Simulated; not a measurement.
# K2Se5: one candidate structure, part 4 of 4

Aim: relax K2Se5 from this start, structure listed in a database for this formula (P2_12_12_1, No. 19), and see where it ends.

DFT PBE, scalar-relativistic, plane waves, PAW. The steps go on from the part before.

## Step 6: Second relaxation

File input.yaml:

```yaml
crystal:
  lattice:
    - [6.7124860686, 0.0, 0.0]
    - [0.0, 6.8761729147, 0.0]
    - [0.0, 0.0, 20.135913844]
  atoms:
    - { symbol: K, position: [0.8493072946, 0.0450832962, 0.5138167037] }
    - { symbol: K, position: [0.3493072946, 0.4549167038, 0.4861832963] }
    - { symbol: K, position: [0.1506927054, 0.5450832962, 0.9861832963] }
    - { symbol: K, position: [0.6506927054, 0.9549167038, 0.0138167037] }
    - { symbol: K, position: [0.0897583171, 0.8791182103, 0.3165867543] }
    - { symbol: K, position: [0.5897583171, 0.6208817897, 0.6834132457] }
    - { symbol: K, position: [0.9102416829, 0.3791182103, 0.1834132457] }
    - { symbol: K, position: [0.4102416829, 0.1208817897, 0.8165867543] }
    - { symbol: Se, position: [0.4574451777, 0.7764142928, 0.1895984236] }
    - { symbol: Se, position: [0.9574451777, 0.7235857072, 0.8104015764] }
    - { symbol: Se, position: [0.5425548223, 0.2764142928, 0.3104015764] }
    - { symbol: Se, position: [0.0425548223, 0.2235857072, 0.6895984236] }
    - { symbol: Se, position: [0.2313272445, 0.9794191971, 0.1289825681] }
    - { symbol: Se, position: [0.7313272445, 0.5205808029, 0.8710174319] }
    - { symbol: Se, position: [0.7686727555, 0.4794191971, 0.3710174319] }
    - { symbol: Se, position: [0.2686727555, 0.0205808029, 0.6289825681] }
    - { symbol: Se, position: [0.8982091829, 0.8858241003, 0.1589835034] }
    - { symbol: Se, position: [0.3982091829, 0.6141758997, 0.8410164966] }
    - { symbol: Se, position: [0.1017908171, 0.3858241003, 0.3410164966] }
    - { symbol: Se, position: [0.6017908171, 0.1141758997, 0.6589835034] }
    - { symbol: Se, position: [0.0680091559, 0.5424155212, 0.6391338415] }
    - { symbol: Se, position: [0.5680091559, 0.9575844788, 0.3608661585] }
    - { symbol: Se, position: [0.9319908441, 0.0424155212, 0.8608661585] }
    - { symbol: Se, position: [0.4319908441, 0.4575844788, 0.1391338415] }
    - { symbol: Se, position: [0.8833037691, 0.5423547341, 0.5386433535] }
    - { symbol: Se, position: [0.3833037691, 0.9576452659, 0.4613566465] }
    - { symbol: Se, position: [0.1166962309, 0.0423547341, 0.9613566465] }
    - { symbol: Se, position: [0.6166962309, 0.4576452659, 0.0386433535] }
basis:
  ecutwfc: 420
kpoints:
  mp_grid: { grid: [4, 4, 2] }
hamiltonian:
  xc: pbe
scf:
  occupations: { method: gaussian, width: 0.02 }
output:
  forces: true
  stress: true
  eigenvalues: true
relax:
  adjacent_minimum: "off"
  f_tol: 0.01
  max_steps: 80
  cell: { stress_tol: 0.05 }
```

Launch:

```bash
> dft run input.yaml --threads 4 --pin off --max-ram 10240MiB --backend cpu --events-out ev --progress --plain --runs-dir out
```

Standard output:

```text
Warning: RAYON_NUM_THREADS=4 ignored (pool sized by the plan → 4); use --threads N
Engine: dft, x86_64-unknown-linux-gnu
Pseudopotentials: kind: paw
Pseudopotential: K, paw, valence charge 9, recommended cutoff 420 eV (normal), K.paw
Pseudopotential: Se, paw, valence charge 16, recommended cutoff 420 eV (normal), Se.paw
Functional definition: PBE
  parameter kappa = 0.804
  parameter beta = 0.06672455060314922
  exchange = pbe_x(kappa = kappa, mu = beta*pi^2/3)
  correlation = pbe_c(beta = beta)
Crystal: 28 atoms, lattice volume = 929.398 Å³
Basis set: ecut = 420 eV, 18151 PW (Γ), exchange–correlation on 90×96×270 points (8 copies of the dense FFT grid, shifted against one another)
Bands: 236, of which v1, the nominal top of the filled ones, is band 196 counted from 1 (195 counted from 0)
Symmetry: 4 space group operations
Space group: P212121 (ITA 19), of the structure as read, at distance tolerance 9.8e-5 Å
k-points: 18 of 32
Non-local potential: K, projectors of the file, l = 0: 3, l = 1: 2, l = 2: 2
Non-local potential: Se, projectors of the file, l = 0: 2, l = 1: 2, l = 2: 3, l = 3: 1
PAW form: soft (Blöchl's): semilocal exchange-correlation on the pseudo side does not see the compensation charge
PAW one-centre angular grid: K, 110 points (default); XC on 64 Gauss nodes
PAW one-centre angular grid: Se, 590 points (default); XC on 64 Gauss nodes
Initial density: superposition of atomic densities (neutral atoms: chi_scale 0, normalization atom), corrected by the library's trained network
Initial wavefunctions: pseudopotential atomic-orbital guess
Functional: x = pbe(κ = 0.804, μ = 0.2195149727645171), c = pbe(β = 0.06672455060314922)
SCF iter   1: F=—  HF=-121700.225618 eV  |F-HF|=—  |Δ(HF+E_count)|=         —  Δρ=1.75e-3  dr2=3.47e-2  ethr=1.77e-3  ⟨swp⟩=6.0  Hψ=15880  notcnv=0  defer=188
preconditioner: auto → Resta (q_TF=auto, 2.363 Å⁻¹)  ε∞=2.9  [insulator: Δε(μ)=0.955 eV  Ē_g=11.802 eV  σ=0.020 eV  W_gap=1.00  n_scr=210 (ndim 8)  ℏωp=16.2 eV  f_vac=0.167  D(μ)=0.00/eV (n_scr^D=0)  ε∞_Penn≈2.9]
SCF iter   2: F=—  HF=-121700.221553 eV  |F-HF|=—  |Δ(HF+E_count)|=   4.07e-3  Δρ=9.03e-4  dr2=7.99e-3  ethr=8.86e-6  ⟨swp⟩=2.0  Hψ=8546  notcnv=0  defer=597
SCF iter   3: F=—  HF=-121700.223579 eV  |F-HF|=—  |Δ(HF+E_count)|=   2.03e-3  Δρ=2.96e-4  dr2=2.15e-3  ethr=2.04e-6  ⟨swp⟩=2.0  Hψ=7302  notcnv=0  defer=597
SCF iter   4: F=—  HF=-121700.223611 eV  |F-HF|=—  |Δ(HF+E_count)|=   3.19e-5  Δρ=1.09e-4  dr2=1.91e-4  ethr=5.48e-7  ⟨swp⟩=2.0  Hψ=7179  notcnv=0  defer=597
SCF iter   5: F=—  HF=-121700.223753 eV  |F-HF|=—  |Δ(HF+E_count)|=   1.41e-4  Δρ=5.07e-5  dr2=5.60e-5  ethr=4.87e-8  ⟨swp⟩=2.0  Hψ=7035  notcnv=0  defer=597
SCF iter   6: F=—  HF=-121700.223647 eV  |F-HF|=—  |Δ(HF+E_count)|=   1.05e-4  Δρ=1.88e-5  dr2=5.16e-6  ethr=1.43e-8  ⟨swp⟩=2.0  Hψ=7106  notcnv=0  defer=597
SCF iter   7: F=—  HF=-121700.223655 eV  |F-HF|=—  |Δ(HF+E_count)|=   7.70e-6  Δρ=7.27e-6  dr2=9.27e-7  ethr=1.32e-9  ⟨swp⟩=2.0  Hψ=7034  notcnv=0  defer=597
SCF iter   8: F=—  HF=-121700.223655 eV  |F-HF|=—  |Δ(HF+E_count)|=   2.95e-7  Δρ=2.87e-6  dr2=1.04e-7  ethr=2.37e-10  ⟨swp⟩=2.0  Hψ=7179  notcnv=0  defer=597
SCF iter   9: F=-121700.223655 eV  HF=-121700.223655 eV  |F-HF|=1.32e-8  |Δ(HF+E_count)|=   1.47e-7  Δρ=8.52e-7  dr2=1.06e-8  ethr=2.55e-11  ⟨swp⟩=11.8  Hψ=19337  notcnv=0
SCF 1 converged in 9 iterations: F = -121700.223655 eV  dr2 = 1.06e-8
relax step   1: F+E_penalty+E_count = -121700.22365544 eV  Δ(F+E_penalty+E_count) = +0.000e0 eV  max|allowed force component| = 7.005e-3 eV/Å  Δτ_max = 0.0000 Å  P = +0.008 GPa  Ω = 929.398 Å³  (9 SCF iters, dr2 threshold 1.00e-7 eV, accepted)
Initial density: handed on by an earlier stage of this run
Initial wavefunctions: pseudopotential atomic-orbital guess (no wavefunctions were taken with the density)
iter 1 solved again at ethr=3.09e-8 eV; its pass at ethr=3.10e-3 eV (dr2=1.21e-4 eV) is discarded
SCF iter   1: F=—  HF=-121700.223772 eV  |F-HF|=—  |Δ(HF+E_count)|=         —  Δρ=1.09e-6  dr2=1.14e-8  ethr=3.09e-8  ⟨swp⟩=5.0  Hψ=29404  notcnv=0
eigensolver tolerance schedule: the retry pair's looser diagonalisation over-reported the residual by 10597.99 of it (diagonalisation noise at 0.12 of the residual, at the tolerance the schedule requests for it); recorded, not acted on — ethr = c·dr2/N_el stays at c = 1.0e-1
preconditioner: auto → Resta (q_TF=auto, 2.363 Å⁻¹)  ε∞=2.9  [insulator: Δε(μ)=0.965 eV  Ē_g=11.802 eV  σ=0.020 eV  W_gap=1.00  n_scr=210 (ndim 8)  ℏωp=16.2 eV  f_vac=0.167  D(μ)=0.00/eV (n_scr^D=0)  ε∞_Penn≈2.9]
SCF iter   2: F=—  HF=-121700.223655 eV  |F-HF|=—  |Δ(HF+E_count)|=   1.16e-4  Δρ=6.21e-7  dr2=5.20e-9  ethr=2.91e-12  ⟨swp⟩=3.0  Hψ=8663  notcnv=0
SCF iter   3: F=—  HF=-121700.223655 eV  |F-HF|=—  |Δ(HF+E_count)|=   8.34e-9  Δρ=3.41e-7  dr2=1.89e-9  ethr=1.33e-12  ⟨swp⟩=2.0  Hψ=5090  notcnv=0
SCF iter   4: F=—  HF=-121700.223655 eV  |F-HF|=—  |Δ(HF+E_count)|=   4.28e-9  Δρ=1.58e-7  dr2=5.78e-10  ethr=1.00e-12  ⟨swp⟩=2.0  Hψ=5688  notcnv=0
SCF iter   5: F=-121700.223655 eV  HF=-121700.223655 eV  |F-HF|=1.46e-10  |Δ(HF+E_count)|=  5.82e-11  Δρ=7.72e-8  dr2=5.08e-11  ethr=1.00e-12  ⟨swp⟩=6.2  Hψ=16276  notcnv=0
SCF 2 converged in 5 iterations: F = -121700.223655 eV  dr2 = 5.08e-11
relax step   2: F+E_penalty+E_count = -121700.22365545 eV  Δ(F+E_penalty+E_count) = -5.486e-9 eV  max|allowed force component| = 7.004e-3 eV/Å  Δτ_max = 0.0000 Å  P = +0.008 GPa  Ω = 929.398 Å³  stress off target by 2.98e-2 GPa  SCF on the basis re-selected at this cell (its energy is not comparable with the rows above)  (5 SCF iters)
basis re-selected at this cell: Δ(F+E_penalty+E_count) = -5.486e-9 eV, ΔP = +0.000 GPa vs the last step (what re-selecting the basis moved, of the pressure what is left beyond the Pulay correction that the steps carried, after the strain that the cell walked since its last selection, with what the two solves' SCF thresholds leave and, on support functions, any second-order correction that the steps lacked; it is no measure of the basis error at this ecutwfc). This SCF's stress stands 2.98e-2 GPa from its target on what of the cell is left free (relax.cell.stress_tol is 5.00e-2 GPa) and its largest allowed force component is 7.00e-3 eV/Å (relax.f_tol is 1.00e-2 eV/Å): within both
SCF converged after 5 iterations
Free energy (F): -121700.223655 eV
Harris-Foulkes:  -121700.223655 eV  (|F-HF|=1.46e-10)
Internal energy: -121700.223655 eV  (E = F + TS)
E sigma→0 (E₀):  -121700.223655 eV
Fermi energy:    5.082305 eV
--- Per-component energies (eV) ---
  E_band       = -9525.101972
  E_kinetic    = 4383.684001
  E_local      = -63886.495734  (includes V_loc(G=0)·N_el)
  E_nonlocal   = -11797.077038
  E_hartree    = 30458.718160
  E_xc         = -3157.839538
  E_vxc        = -3271.279237  (∫ρ·V_xc dr)
  E_paw        = -44490.217229  (= ΣΔE_a)
  E_vpaw       = 4128.641724  (= ΣTr[D̂ρ^β])
  E_aug_tail   = -0.011940  (compensation charges beyond the density's cutoff)
  E_ewald      = -33210.984338
  E_smearing   = -0.000000  (= −TS)
  E_closure    = -0.000000  (closes the sum)
  Σ components = -121700.223655   (vs F -121700.223655, Δ=0.00e0)
--- Forces (eV/Å), atoms counted from 1 ---
  atom   1  K     -0.00163010     0.00401815     0.00474602
  atom   2  K     -0.00163010    -0.00401815    -0.00474602
  atom   3  K      0.00163010     0.00401815    -0.00474602
  atom   4  K      0.00163010    -0.00401815     0.00474602
  atom   5  K      0.00074398    -0.00005516    -0.00203500
  atom   6  K      0.00074398     0.00005516     0.00203500
  atom   7  K     -0.00074398    -0.00005516     0.00203500
  atom   8  K     -0.00074398     0.00005516    -0.00203500
  atom   9  Se     0.00054378    -0.00139130    -0.00353025
  atom  10  Se     0.00054378     0.00139130     0.00353025
  atom  11  Se    -0.00054378    -0.00139130     0.00353025
  atom  12  Se    -0.00054378     0.00139130    -0.00353025
  atom  13  Se     0.00576349    -0.00208270     0.00100715
  atom  14  Se     0.00576349     0.00208270    -0.00100715
  atom  15  Se    -0.00576349    -0.00208270    -0.00100715
  atom  16  Se    -0.00576349     0.00208270     0.00100715
  atom  17  Se    -0.00596540    -0.00020663    -0.00700441
  atom  18  Se    -0.00596540     0.00020663     0.00700441
  atom  19  Se     0.00596540    -0.00020663     0.00700441
  atom  20  Se     0.00596540     0.00020663    -0.00700441
  atom  21  Se     0.00226101    -0.00423247    -0.00009057
  atom  22  Se     0.00226101     0.00423247     0.00009057
  atom  23  Se    -0.00226101    -0.00423247     0.00009057
  atom  24  Se    -0.00226101     0.00423247    -0.00009057
  atom  25  Se    -0.00049408    -0.00360189    -0.00127677
  atom  26  Se    -0.00049408     0.00360189     0.00127677
  atom  27  Se     0.00049408    -0.00360189     0.00127677
  atom  28  Se     0.00049408     0.00360189    -0.00127677
  max |Σ_I F_I| component: 1.73e-18 eV/Å
--- Stress (GPa, compression-positive) ---
       -0.003645       0.000000       0.000000
        0.000000      -0.002594       0.000000
        0.000000       0.000000       0.029811
  P = ⅓ Tr σ = 0.0079 GPa (0.079 kbar)
--- Band table (eV; the first three rows and the last of 18) ---
  k-point 0: bands = ["-43.6815", "-43.6815", "-43.6815", "-43.6815", "-43.6707", "-43.6707", "-43.6707", "-43.6707", "-43.5834", "-43.5834", "-43.5834", "-43.5834", "-43.5808", "-43.5808", "-43.5808", "-43.5808", "-43.5033", "-43.5033", "-43.5033", "-43.5033", "-43.4871", "-43.4871", "-43.4871", "-43.4871", "-43.4781", "-43.4781", "-43.4781", "-43.4781", "-43.4441", "-43.4441", "-43.4441", "-43.4441", "-43.4073", "-43.4073", "-43.4072", "-43.4072", "-43.4024", "-43.4024", "-43.4023", "-43.4023", "-43.3440", "-43.3440", "-43.3440", "-43.3440", "-43.3295", "-43.3295", "-43.3295", "-43.3295", "-43.3051", "-43.3051", "-43.3051", "-43.3051", "-43.2465", "-43.2465", "-43.2465", "-43.2465", "-43.2185", "-43.2185", "-43.2185", "-43.2185", "-42.2936", "-42.2936", "-42.2936", "-42.2936", "-42.2891", "-42.2891", "-42.2891", "-42.2891", "-42.2226", "-42.2226", "-42.2225", "-42.2225", "-42.2130", "-42.2130", "-42.2130", "-42.2130", "-42.1901", "-42.1901", "-42.1901", "-42.1901", "-42.1827", "-42.1827", "-42.1827", "-42.1827", "-41.9609", "-41.9609", "-41.9609", "-41.9609", "-41.9603", "-41.9603", "-41.9603", "-41.9603", "-41.9355", "-41.9355", "-41.9355", "-41.9355", "-41.9337", "-41.9337", "-41.9337", "-41.9337", "-25.2413", "-25.2413", "-25.2390", "-25.2389", "-25.2222", "-25.2222", "-25.2188", "-25.2188", "-10.3939", "-10.3836", "-10.3169", "-10.3056", "-9.2317", "-9.2278", "-9.1893", "-9.1830", "-8.7986", "-8.7888", "-8.7820", "-8.7663", "-8.7556", "-8.7529", "-8.7474", "-8.7471", "-8.7458", "-8.7289", "-8.7285", "-8.7281", "-8.7186", "-8.7170", "-8.7148", "-8.7125", "-8.6985", "-8.6976", "-8.6958", "-8.6916", "-8.6790", "-8.6684", "-8.6507", "-8.6313", "-7.7779", "-7.7383", "-7.6606", "-7.6273", "-6.4299", "-6.4155", "-6.3242", "-6.3036", "-6.0700", "-5.9720", "-5.9250", "-5.8253", "-0.5810", "-0.4620", "-0.3619", "-0.2702", "0.0807", "0.2004", "0.2916", "0.3588", "0.4166", "0.5179", "0.7347", "0.7751", "0.9660", "1.0056", "1.1013", "1.1284", "1.9244", "2.0544", "2.1070", "2.1533", "2.5045", "2.5206", "2.5982", "2.6778", "3.1228", "3.1498", "3.1771", "3.1820", "3.3590", "3.3832", "3.4749", "3.4780", "3.6757", "3.7157", "3.8527", "3.9824", "4.0599", "4.1818", "4.1980", "4.2753", "4.3818", "4.4878", "4.4902", "4.6001", "5.6461", "5.8324", "5.8791", "5.9511", "6.1582", "6.4008", "6.7048", "6.8498", "7.1186", "7.1197", "7.1415", "7.2695", "7.4363", "7.5226", "7.5414", "7.5886", "7.7256", "8.3764", "8.5505", "8.8432", "9.1215", "9.3772", "9.4307", "9.5568", "9.5904", "9.7837", "9.8624", "9.9307", "9.9667", "9.9952", "10.0232", "10.4182", "10.4361", "10.4503", "10.5225", "10.5933", "10.7449", "10.8142", "10.9114", "11.1081"]
[... 3 lines left out ...]
--- Relaxed structure (1 steps of the walk, 1 accepted, 1 SCFs on fresh bases) ---
  F+E_penalty+E_count = -121700.22365545 eV   max|allowed force component| = 7.004e-3 eV/Å   (the final SCF, on the basis selected at the relaxed cell)
  cell:  # Å, volume = 929.3976 Å³
    - [6.7124860686, 0.0, 0.0]
    - [0.0, 6.8761729147, 0.0]
    - [0.0, 0.0, 20.135913844]
  atoms:
    - { symbol: K, position: [0.8493072946000001, 0.0450832962, 0.5138167037] }
    - { symbol: K, position: [0.3493072946, 0.4549167038, 0.4861832963] }
    - { symbol: K, position: [0.1506927054, 0.5450832962, 0.9861832963000001] }
    - { symbol: K, position: [0.6506927054000001, 0.9549167038, 0.0138167037] }
    - { symbol: K, position: [0.08975831710000001, 0.8791182103, 0.31658675430000005] }
    - { symbol: K, position: [0.5897583171, 0.6208817897000001, 0.6834132457] }
    - { symbol: K, position: [0.9102416829, 0.3791182103, 0.18341324570000003] }
    - { symbol: K, position: [0.41024168290000007, 0.1208817897, 0.8165867543000002] }
    - { symbol: Se, position: [0.45744517770000004, 0.7764142928000001, 0.18959842360000004] }
    - { symbol: Se, position: [0.9574451777000001, 0.7235857072, 0.8104015764] }
    - { symbol: Se, position: [0.5425548223, 0.2764142928, 0.3104015764] }
    - { symbol: Se, position: [0.0425548223, 0.2235857072, 0.6895984236] }
    - { symbol: Se, position: [0.23132724450000003, 0.9794191971, 0.1289825681] }
    - { symbol: Se, position: [0.7313272445, 0.5205808029, 0.8710174319000001] }
    - { symbol: Se, position: [0.7686727555000001, 0.4794191971, 0.3710174319] }
    - { symbol: Se, position: [0.2686727555, 0.0205808029, 0.6289825681] }
    - { symbol: Se, position: [0.8982091829000001, 0.8858241003, 0.1589835034] }
    - { symbol: Se, position: [0.39820918290000007, 0.6141758997, 0.8410164966] }
    - { symbol: Se, position: [0.1017908171, 0.38582410030000003, 0.3410164966] }
    - { symbol: Se, position: [0.6017908171000002, 0.11417589970000001, 0.6589835034000001] }
    - { symbol: Se, position: [0.06800915590000002, 0.5424155212, 0.6391338415000001] }
    - { symbol: Se, position: [0.5680091559, 0.9575844788000001, 0.36086615850000003] }
    - { symbol: Se, position: [0.9319908441000001, 0.0424155212, 0.8608661585000001] }
    - { symbol: Se, position: [0.43199084410000005, 0.4575844788, 0.13913384150000002] }
    - { symbol: Se, position: [0.8833037691, 0.5423547341, 0.5386433535] }
    - { symbol: Se, position: [0.3833037691000001, 0.9576452659, 0.4613566465000001] }
    - { symbol: Se, position: [0.1166962309, 0.0423547341, 0.9613566465] }
    - { symbol: Se, position: [0.6166962309, 0.4576452659, 0.038643353500000005] }
```

Run time: 2 min. Hardware: 4 threads of Intel Xeon 6975P-C (Granite Rapids), shared host; peak memory 5.3 GiB.

Relaxation path:

```csv
step,E - E(step 1) (eV/cell),largest force component (eV/Å),pressure (GPa),volume (Å³)
1,0.0000,0.0070,0.01,929.40
2,0.0000,0.0070,0.01,929.40
```

Step 1 is the start. Step 2 repeats the geometry before it on a plane-wave basis chosen anew for that cell, so its energy need not be comparable with the rows above.

|  | before | after | change |
| --- | --- | --- | --- |
| a (Å) | 6.712 | 6.712 | 0.0 % |
| b (Å) | 6.876 | 6.876 | 0.0 % |
| c (Å) | 20.136 | 20.136 | 0.0 % |
| volume (Å³/atom) | 33.19 | 33.19 | 0.0 % |
| shortest distance (Å) | 2.373 | 2.373 | 0.0 % |
| space group (0.01 Å) | P2_12_12_1 | P2_12_12_1 | same |

Forces and stress were held to the start's 4 operations: a distortion of lower symmetry was not tested.

## Step 7: Changed: mp_grid.grid [5, 5, 2], occupations.method methfessel_paxton, occupations.width 0.001

input.yaml, as its differences from that of step 6:

```diff
@@ -37,3 +37,3 @@
 kpoints:
-  mp_grid: { grid: [4, 4, 2] }
+  mp_grid: { grid: [5, 5, 2] }
 hamiltonian:
@@ -41,11 +41,6 @@
 scf:
-  occupations: { method: gaussian, width: 0.02 }
+  occupations: { method: methfessel_paxton, width: 0.001 }
 output:
   forces: true
+  eigenvalues: true
   stress: true
-  eigenvalues: true
-relax:
-  adjacent_minimum: "off"
-  f_tol: 0.01
-  max_steps: 80
-  cell: { stress_tol: 0.05 }
```

Launch:

```bash
> dft run input.yaml --threads 4 --pin off --max-ram 10240MiB --backend cpu --events-out ev --progress --plain --runs-dir out
```

Standard output, shortened:

```text
Warning: RAYON_NUM_THREADS=4 ignored (pool sized by the plan → 4); use --threads N
[...]
[... 4 set-up lines as earlier in the session ...]
[...]
Crystal: 28 atoms, lattice volume = 929.398 Å³
[...]
  atom   5  K      0.00074055    -0.00002828    -0.00208707
  atom   6  K      0.00074055     0.00002828     0.00208707
  atom   7  K     -0.00074055    -0.00002828     0.00208707
  atom   8  K     -0.00074055     0.00002828    -0.00208707
[...]
--- Stress (GPa, compression-positive) ---
       -0.000178       0.000000       0.000000
        0.000000      -0.003378       0.000000
        0.000000       0.000000       0.028909
  P = ⅓ Tr σ = 0.0085 GPa (0.085 kbar)
--- Band table (eV; the first three rows and the last of 18) ---
[...]
```

Run time: 67 s. Hardware: 4 threads of Intel Xeon 6975P-C (Granite Rapids), shared host; peak memory 5.3 GiB.

| run | ending | energy change | pressure (GPa) | gap (eV) | force (eV/Å) | cycles | time |
| --- | --- | --- | --- | --- | --- | --- | --- |
| step 6 | converged | 0 | 0.0 | 0.96 | 0.01 | - | 2 min |
| variant | converged | 0.0 meV/atom (σ→0) | 0.0 | 0.97 | 0.01 | 9 | 67 s |

Changing the k-point mesh and smearing leaves the energy as it was (0.0 meV/atom).

## Step 8: Results

This closing draws on all 4 parts. Changes of volume or cell count from the first structure of part 1.

Formation energies count from the elements, computed with the same settings in runs not shown here.

| quantity | value |
| --- | --- |
| cell | a = 6.712 Å, b = 6.876 Å, c = 20.136 Å, α = 90.00°, β = 90.00°, γ = 90.00° |
| space group | P2_12_12_1 (No. 19) |
| volume | 33.19 Å³/atom |
| gap on the mesh | 0.96 eV |
| formation energy from the elements | -0.585 eV/atom |

In words: The space group stayed P2_12_12_1, and from the first guess the volume went from 30.45 to 33.19 Å³/atom. With -0.58 eV/atom it lies under the elements, which doesn't yet make it stable against other compounds of them.

The gaps are Kohn-Sham values of a semilocal functional, not quasiparticle or optical gaps. Such gaps usually fall short of the measured ones.
